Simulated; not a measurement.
**HfN: a stacking-fault curve**

The task, for HfN: slide the crystal rigidly across a (0 0 1) plane.

Computed with an electronic-structure code (DFT PBEsol, scalar-relativistic, plane waves, PAW, unless a step's input says otherwise).

4 further runs of the same task are left out: 2 that didn't finish, 2 set aside as unsound or not needed.

## 1. The system as given

The structure is hexagonal, space group P6_3/mmc (No. 194). The conventional cell has a = 3.128 Å, b = 3.128 Å, c = 5.391 Å, α = 90.00°, β = 90.00°, γ = 120.00°. Around Hf (site symmetry -6m2) lie 6 N at 2.25 Å. Around N (site symmetry -3m) lie 6 Hf at 2.25 Å.

Structure file:

```cif
data_structure
_symmetry_space_group_name_H-M 'P6_3/mmc'
_symmetry_Int_Tables_number 194
_cell_length_a 3.1277
_cell_length_b 3.1277
_cell_length_c 5.3909
_cell_angle_alpha 90.000
_cell_angle_beta 90.000
_cell_angle_gamma 120.000
_cell_volume 45.67
loop_
_atom_site_label
_atom_site_type_symbol
_atom_site_symmetry_multiplicity
_atom_site_Wyckoff_symbol
_atom_site_fract_x
_atom_site_fract_y
_atom_site_fract_z
_atom_site_occupancy
Hf1 Hf 2 d 0.66667 0.33333 0.25000 1
N1 N 2 a 0.00000 0.00000 0.50000 1
```

It goes back to an entry of the Materials Project, which need not be the stable form.

It is built from the cell relaxed beforehand with the same method (11.42 Å³/atom).

## 2. Zero of the scan

The input, input.yaml:

```yaml
crystal:
  lattice:
    - [-3.1277072927, 0.0, 0.0]
    - [-1.5638536463, -2.7086739711, 0.0]
    - [0.0, 0.0, 10.7818718217]
  atoms:
    - { symbol: Hf, position: [0.6666666667, 0.6666666667, 0.375] }
    - { symbol: Hf, position: [0.6666666667, 0.6666666667, 0.875] }
    - { symbol: Hf, position: [0.3333333333, 0.3333333333, 0.125] }
    - { symbol: Hf, position: [0.3333333333, 0.3333333333, 0.625] }
    - { symbol: "N", position: [0.0, 1.0, 0.5] }
    - { symbol: "N", position: [0.0, 1.0, 0.0] }
    - { symbol: "N", position: [0.0, 1.0, 0.25] }
    - { symbol: "N", position: [0.0, 1.0, 0.75] }
basis:
  ecutwfc: 420
kpoints:
  mp_grid: { grid: [17, 17, 5] }
hamiltonian:
  xc: pbesol
scf:
  occupations: { method: gaussian, width: 0.15 }
output:
  forces: true
  stress: true
  eigenvalues: true
  write_density: true
  write_potential: true
  elf: true
  volumetric_format: npy
```

Command:

```bash
dft run input.yaml --threads 2 --pin off --max-ram 5120MiB --backend cpu --events-out ev --progress --plain --runs-dir out
```

Output:

```text
Warning: RAYON_NUM_THREADS=2 ignored (pool sized by the plan → 2); use --threads N
Engine: dft, aarch64-unknown-linux-gnu
Pseudopotentials: kind: paw
Pseudopotential: Hf, paw, valence charge 26, recommended cutoff 420 eV (normal), Hf.paw
Pseudopotential: N, paw, valence charge 5, recommended cutoff 420 eV (normal), N.paw
Functional definition: PBEsol
  exchange = pbesol_x
  correlation = pbesol_c
Crystal: 8 atoms, lattice volume = 91.343 Å³
Basis set: ecut = 420 eV, 1753 PW (Γ), exchange–correlation on 48×48×150 points (8 copies of the dense FFT grid, shifted against one another)
Bands: 75, of which v1, the nominal top of the filled ones, is band 62 counted from 1 (61 counted from 0)
Symmetry: 48 space group operations
Space group: P63/mmc (ITA 194), of the structure as read, at distance tolerance 4.5e-5 Å
k-points: 99 of 1445
Non-local potential: Hf, projectors of the file, l = 0: 3, l = 1: 2, l = 2: 2, l = 3: 3
Non-local potential: N, projectors of the file, l = 0: 2, l = 1: 2, l = 2: 1
PAW form: soft (Blöchl's): semilocal exchange-correlation on the pseudo side does not see the compensation charge
PAW frozen core: Hf, regenerated for the run's functional, and the local potential with it (the file was generated under x = pbe(κ = 0.804, μ = 0.2195149727645171), c = pbe(β = 0.06672455060314922))
PAW frozen core: N, regenerated for the run's functional, and the local potential with it (the file was generated under x = pbe(κ = 0.804, μ = 0.2195149727645171), c = pbe(β = 0.06672455060314922))
PAW one-centre angular grid: Hf, 590 points (default); XC on 64 Gauss nodes
PAW one-centre angular grid: N, 110 points (default); XC on 64 Gauss nodes
Initial density: superposition of atomic densities (neutral atoms: chi_scale 0, normalization atom), corrected by the library's trained network
Initial wavefunctions: pseudopotential atomic-orbital guess
Functional: x = pbesol(κ = 0.804, μ = 0.12345679012345678), c = pbesol(β = 0.046)
SCF iter   1: F=—  HF=-63920.818604 eV  |F-HF|=—  |Δ(HF+E_count)|=         —  Δρ=8.46e-3  dr2=5.24e-2  ethr=1.77e-3  ⟨swp⟩=4.6  Hψ=22250  notcnv=0  defer=24
preconditioner: auto → Kerker (q_TF=auto, 2.871 Å⁻¹)  [metal: Δε(μ)=0.008 eV  Ē_g=18.205 eV  σ=0.150 eV  W_gap=0.03  n_scr=38 (ndim 8)  ℏωp=41.8 eV  f_vac=0.000  D(μ)=1.68/eV (n_scr^D=6)]
SCF iter   2: F=—  HF=-63920.807418 eV  |F-HF|=—  |Δ(HF+E_count)|=   1.12e-2  Δρ=3.26e-3  dr2=6.37e-3  ethr=4.22e-5  ⟨swp⟩=2.0  Hψ=10088  notcnv=0  defer=30
SCF iter   3: F=—  HF=-63920.806739 eV  |F-HF|=—  |Δ(HF+E_count)|=   6.79e-4  Δρ=1.19e-3  dr2=1.07e-3  ethr=5.14e-6  ⟨swp⟩=2.0  Hψ=11247  notcnv=0  defer=30
SCF iter   4: F=—  HF=-63920.806566 eV  |F-HF|=—  |Δ(HF+E_count)|=   1.73e-4  Δρ=2.39e-4  dr2=5.58e-5  ethr=8.64e-7  ⟨swp⟩=2.0  Hψ=12837  notcnv=0  defer=30
SCF iter   5: F=—  HF=-63920.806544 eV  |F-HF|=—  |Δ(HF+E_count)|=   2.19e-5  Δρ=1.36e-4  dr2=1.48e-5  ethr=4.50e-8  ⟨swp⟩=2.1  Hψ=13010  notcnv=0  defer=30
SCF iter   6: F=—  HF=-63920.806513 eV  |F-HF|=—  |Δ(HF+E_count)|=   3.14e-5  Δρ=2.55e-5  dr2=3.20e-7  ethr=1.19e-8  ⟨swp⟩=2.2  Hψ=13082  notcnv=0  defer=30
SCF iter   7: F=-63920.806513 eV  HF=-63920.806513 eV  |F-HF|=8.09e-8  |Δ(HF+E_count)|=   3.45e-7  Δρ=7.39e-6  dr2=4.93e-8  ethr=8.06e-11  ⟨swp⟩=15.6  Hψ=70572  notcnv=0
SCF 1 converged in 7 iterations: F = -63920.806513 eV  dr2 = 4.93e-8
  Residual-converged pass: ⟨swp⟩=1.0  Hψ=7823  notcnv=0  max |occ|·‖R‖ = 7.1e-9 eV (tolerance 1.0e-8 eV)  dr2=4.93e-8  dr2_onsite=7.77e-8  max |Δocc| = 4.4e-13
SCF converged after 7 iterations
Free energy (F): -63920.806513 eV
Harris-Foulkes:  -63920.806513 eV  (|F-HF|=8.09e-8)
Internal energy: -63920.787793 eV  (E = F + TS)
E sigma→0 (E₀):  -63920.797153 eV
Entropy (-TS):   -0.018720 eV (-2.340 meV/atom)
Fermi energy:    23.482965 eV
--- Per-component energies (eV) ---
  E_band       = 738.822656
  E_kinetic    = 2228.903013
  E_local      = -18801.872435  (includes V_loc(G=0)·N_el)
  E_nonlocal   = -4770.190792
  E_hartree    = 8928.531487
  E_xc         = -1436.053046
  E_vxc        = -1378.033087  (∫ρ·V_xc dr)
  E_paw        = -27718.993322  (= ΣΔE_a)
  E_vpaw       = 5602.975559  (= ΣTr[D̂ρ^β])
  E_aug_tail   = 0.000374  (compensation charges beyond the density's cutoff)
  E_ewald      = -22356.229835
  E_core_change = 5.116762  (= ΣΔE_core)
  E_smearing   = -0.018720  (= −TS)
  E_closure    = 0.000000  (closes the sum)
  Σ components = -63920.806513   (vs F -63920.806513, Δ=0.00e0)
--- Forces (eV/Å), atoms counted from 1 ---
  atom   1  Hf    -0.00000000     0.00000000     0.00000000
  atom   2  Hf    -0.00000000     0.00000000     0.00000000
  atom   3  Hf     0.00000000    -0.00000000    -0.00000000
  atom   4  Hf     0.00000000    -0.00000000    -0.00000000
  atom   5  N     -0.00000000    -0.00000000    -0.00000000
  atom   6  N     -0.00000000    -0.00000000    -0.00000000
  atom   7  N     -0.00000000    -0.00000000    -0.00000000
  atom   8  N     -0.00000000    -0.00000000     0.00000000
  max |Σ_I F_I| component: 7.40e-17 eV/Å
--- Stress (GPa, compression-positive) ---
       -0.050588      -0.000000      -0.000000
       -0.000000      -0.050588       0.000000
       -0.000000       0.000000       0.029227
  P = ⅓ Tr σ = -0.0240 GPa (-0.240 kbar)
--- Band table (eV; the first three rows and the last of 99) ---
  k-point 0: bands = ["-38.7619", "-38.7363", "-38.7363", "-38.7106", "-8.1649", "-7.7327", "-7.7327", "-7.2575", "-7.1652", "-7.1652", "-7.1334", "-7.1334", "-7.1334", "-7.1334", "-7.1015", "-7.1015", "6.3221", "7.6084", "7.6084", "9.2795", "11.2936", "11.2972", "11.3074", "11.3074", "11.3205", "11.3205", "11.3217", "11.3217", "11.3217", "11.3217", "11.3578", "11.3709", "11.3709", "11.3717", "11.3717", "11.3722", "11.3722", "11.3927", "11.3927", "11.4020", "11.4020", "11.4020", "11.4020", "11.4438", "11.4448", "11.4448", "11.4458", "11.4859", "14.8204", "17.5548", "17.5548", "18.7024", "18.7024", "19.0759", "19.0759", "19.0759", "19.0759", "19.9427", "19.9427", "21.8365", "22.8551", "24.1795", "24.1795", "24.6218", "25.2959", "25.2959", "25.3607", "25.3607", "25.5786", "26.4104", "26.4104", "26.4104", "26.4104", "26.5486", "26.5486"]
  k-point 1: bands = ["-38.7607", "-38.7442", "-38.7284", "-38.7119", "-8.1446", "-7.8703", "-7.5910", "-7.2820", "-7.1637", "-7.1637", "-7.1432", "-7.1432", "-7.1236", "-7.1236", "-7.1031", "-7.1031", "6.3811", "7.1884", "8.0602", "9.1778", "11.2970", "11.2985", "11.3075", "11.3075", "11.3149", "11.3149", "11.3154", "11.3200", "11.3309", "11.3309", "11.3581", "11.3638", "11.3651", "11.3651", "11.3743", "11.3743", "11.3881", "11.3955", "11.3955", "11.3967", "11.3967", "11.4057", "11.4057", "11.4439", "11.4445", "11.4451", "11.4458", "11.4733", "14.9674", "16.7192", "18.4579", "18.7133", "18.7133", "18.9238", "18.9238", "19.2685", "19.2685", "19.8772", "19.8772", "21.2816", "23.2926", "24.3122", "24.3122", "24.7569", "24.9235", "25.3890", "25.3890", "25.5939", "25.5956", "25.8327", "25.8327", "26.0541", "26.5033", "26.5033", "27.2395"]
  k-point 2: bands = ["-38.7570", "-38.7514", "-38.7212", "-38.7155", "-8.0852", "-7.9913", "-7.4594", "-7.3522", "-7.1592", "-7.1592", "-7.1521", "-7.1521", "-7.1147", "-7.1147", "-7.1076", "-7.1076", "6.5540", "6.8291", "8.5069", "8.9000", "11.3023", "11.3052", "11.3083", "11.3083", "11.3083", "11.3105", "11.3105", "11.3141", "11.3419", "11.3419", "11.3538", "11.3538", "11.3590", "11.3606", "11.3800", "11.3800", "11.3877", "11.3877", "11.4025", "11.4025", "11.4059", "11.4059", "11.4133", "11.4440", "11.4442", "11.4444", "11.4454", "11.4457", "15.3761", "15.9793", "18.7489", "18.7489", "18.8164", "18.8164", "19.4047", "19.4888", "19.4888", "19.7076", "19.7076", "20.3662", "23.8795", "24.4091", "24.6794", "24.6794", "25.1262", "25.2125", "25.2125", "25.5972", "25.6296", "25.6517", "25.6597", "25.6597", "26.0744", "26.0744", "28.1522"]
  k-point 98: bands = ["-38.6779", "-38.6775", "-38.6755", "-38.6751", "-7.9206", "-7.8963", "-7.7967", "-7.7623", "-7.7527", "-7.7328", "-7.6561", "-7.6190", "-7.4507", "-7.4117", "-7.3998", "-7.3727", "8.2289", "8.2828", "8.5424", "8.5863", "11.3327", "11.3330", "11.3380", "11.3382", "11.3567", "11.3574", "11.3605", "11.3607", "11.3611", "11.3637", "11.3690", "11.3700", "11.3701", "11.3729", "11.3764", "11.3820", "11.3879", "11.3912", "11.3914", "11.3949", "11.3986", "11.4091", "11.4129", "11.4130", "11.4170", "11.4253", "11.4981", "11.5089", "16.3674", "16.5607", "16.5860", "16.8717", "17.5608", "17.7812", "18.2758", "18.5762", "18.6616", "18.9011", "19.3920", "19.8233", "23.3370", "23.5318", "24.0900", "24.1245", "26.7435", "27.0728", "27.1629", "27.5526", "28.4295", "28.5008", "28.8121", "28.9357", "29.4922", "29.5921", "29.7247"]
```

Wall time 28 s (2 threads of Arm Neoverse V1, shared host); peak memory 0.73 GiB.

Density in a lattice plane of the grid's cell (edges 3.13 and 10.78 Å, at 0.000 of the third edge), which holds N.

Ten even steps from '0' (0.17 e/Å³) to '9' (3.56 e/Å³):
```
520002
000200
000200
520002
950005
520002
000200
000200
520002
950005
520002
000200
000200
520002
950005
520002
000200
000200
520002
950005
```
Columns run along the first of these edges and rows up along the second, over one cell in 6 and 20 even steps from the bottom left corner. Atoms in the plane (fractional): N at (1.00, 0.50), N at (1.00, 0.00), N at (1.00, 0.25), N at (1.00, 0.75).

ELF in the same plane.

Ten even steps from '0' (0.00) to '9' (0.78):
```
993139
422422
422422
993139
096169
993139
422422
422422
993139
096169
993139
422422
422422
993139
096169
993139
422422
422422
993139
096169
```
Columns run along the first of these edges and rows up along the second, over one cell in 6 and 20 even steps from the bottom left corner. Atoms in the plane (fractional): N at (1.00, 0.50), N at (1.00, 0.00), N at (1.00, 0.25), N at (1.00, 0.75).

Both are smooth fields of the valence electrons: close to the nuclei they are not physical.

Outside the cores ELF peaks at 0.81 in the shell around N, 0.6 Å from N; 0.50 between the atoms, 1.8 Å from Hf.

The cell is repeated 2 times, 8 atoms in all. Reference values: F = -63920.8065 eV; pressure -0.02 GPa; largest force 0.000 eV/Å; gap on the mesh none (metal).

## 3. The scan: a stacking-fault curve

The cut lies on the cell's a–b face, a (0 0 1) plane of area 8.47 Å², between layers 1.35 Å apart (N below, Hf above); the cell is 10.8 Å thick. Vector c is tilted by f times 1·a + 0·b (length 3.128 Å) with the atoms' Cartesian places fixed: one unrelaxed fault per cell.

[end of part 1 of 2]
